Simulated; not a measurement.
Tl2CuO4:

```
Tl Cu O
1.0
    -1.96691    1.96691    5.93389
     1.96691   -1.96691    5.93389
     1.96691    1.96691   -5.93389
Tl Cu O
2 1 4
Cartesian
  0.0000 0.0000 4.1464
  0.0000 0.0000 7.7214
  0.0000 0.0000 0.0000
  1.9669 0.0000 0.0000
  0.0000 1.9669 0.0000
  1.9669 0.0000 2.9669
  0.0000 1.9669 2.9669
```

The cell comes from a database or a generator and needn't be the stable form of this composition.

```yaml
Program: an electronic-structure code
Task: single point
Functional: PBE
Potentials_or_basis: built-in PAW
Cutoff: "420 eV (not typed: the program's choice for these potentials)"
k_mesh: 10 × 10 × 10
Occupations: fermi-dirac, width 0.05 eV
Spin: no spin polarisation
```

On this cell: pressure -0.2 GPa; largest force 0.098 eV/Å; band gap on the k mesh none (metal or under the smearing width).

The same run follows on a disturbed copy (atoms moved at random, drawn with an rms of 0.05 Å):

```xyz
7
Lattice="-1.9669 1.9669 5.9339 1.9669 -1.9669 5.9339 1.9669 1.9669 -5.9339" Properties=species:S:1:pos:R:3 pbc="T T T"
Tl    0.0015    0.0293    4.1562
Tl    0.0084    0.0156    7.7316
Cu    0.0334    0.0461   -0.0254
O     1.9286   -0.0986    0.0150
O    -0.0019    1.9561    0.0137
O     1.9408   -0.0171    2.9559
O    -0.0643    1.9336    2.9458
```

Question: What changes?

Answer: The energy (extrapolated to zero smearing) moves by +11.9 meV/atom; pressure 0.5 GPa; largest force 1.018 eV/Å; band gap on the k mesh none (metal or under the smearing width).

Forces on the atoms (eV/Å):
```
Tl  -0.100 -0.167 -0.234
Tl  -0.391 -0.051 -0.083
Cu  -0.728 -0.706  0.089
O    0.753  0.070 -0.112
O   -0.012  0.313 -0.112
O   -0.062  0.163  0.213
O    0.539  0.377  0.238
```

Stress tensor (GPa, compression positive):
```
 0.14 -0.07  0.52
-0.07  0.28 -0.18
 0.52 -0.18  1.01
```

Caveats: an odd number of electrons without spin polarisation forces a metal; a magnetic or distorted state may lie lower; the run has no spin polarisation; semilocal functionals often make such compounds metallic where correlation or magnetic order opens a gap, which also shifts bond lengths.

Cost: of two timed runs behind this (PBE single point; inputs of 7 atoms), the shorter needed 14 s of wall time and the longer 2.1 min, on 4 threads of Arm Neoverse N1. Launch command: `dft run input.yaml --threads 4 --pin off --max-ram 10240MiB --backend cpu --events-out ev --progress --plain --runs-dir out`. The hosts were shared, so the times are rough. The program was a development build.
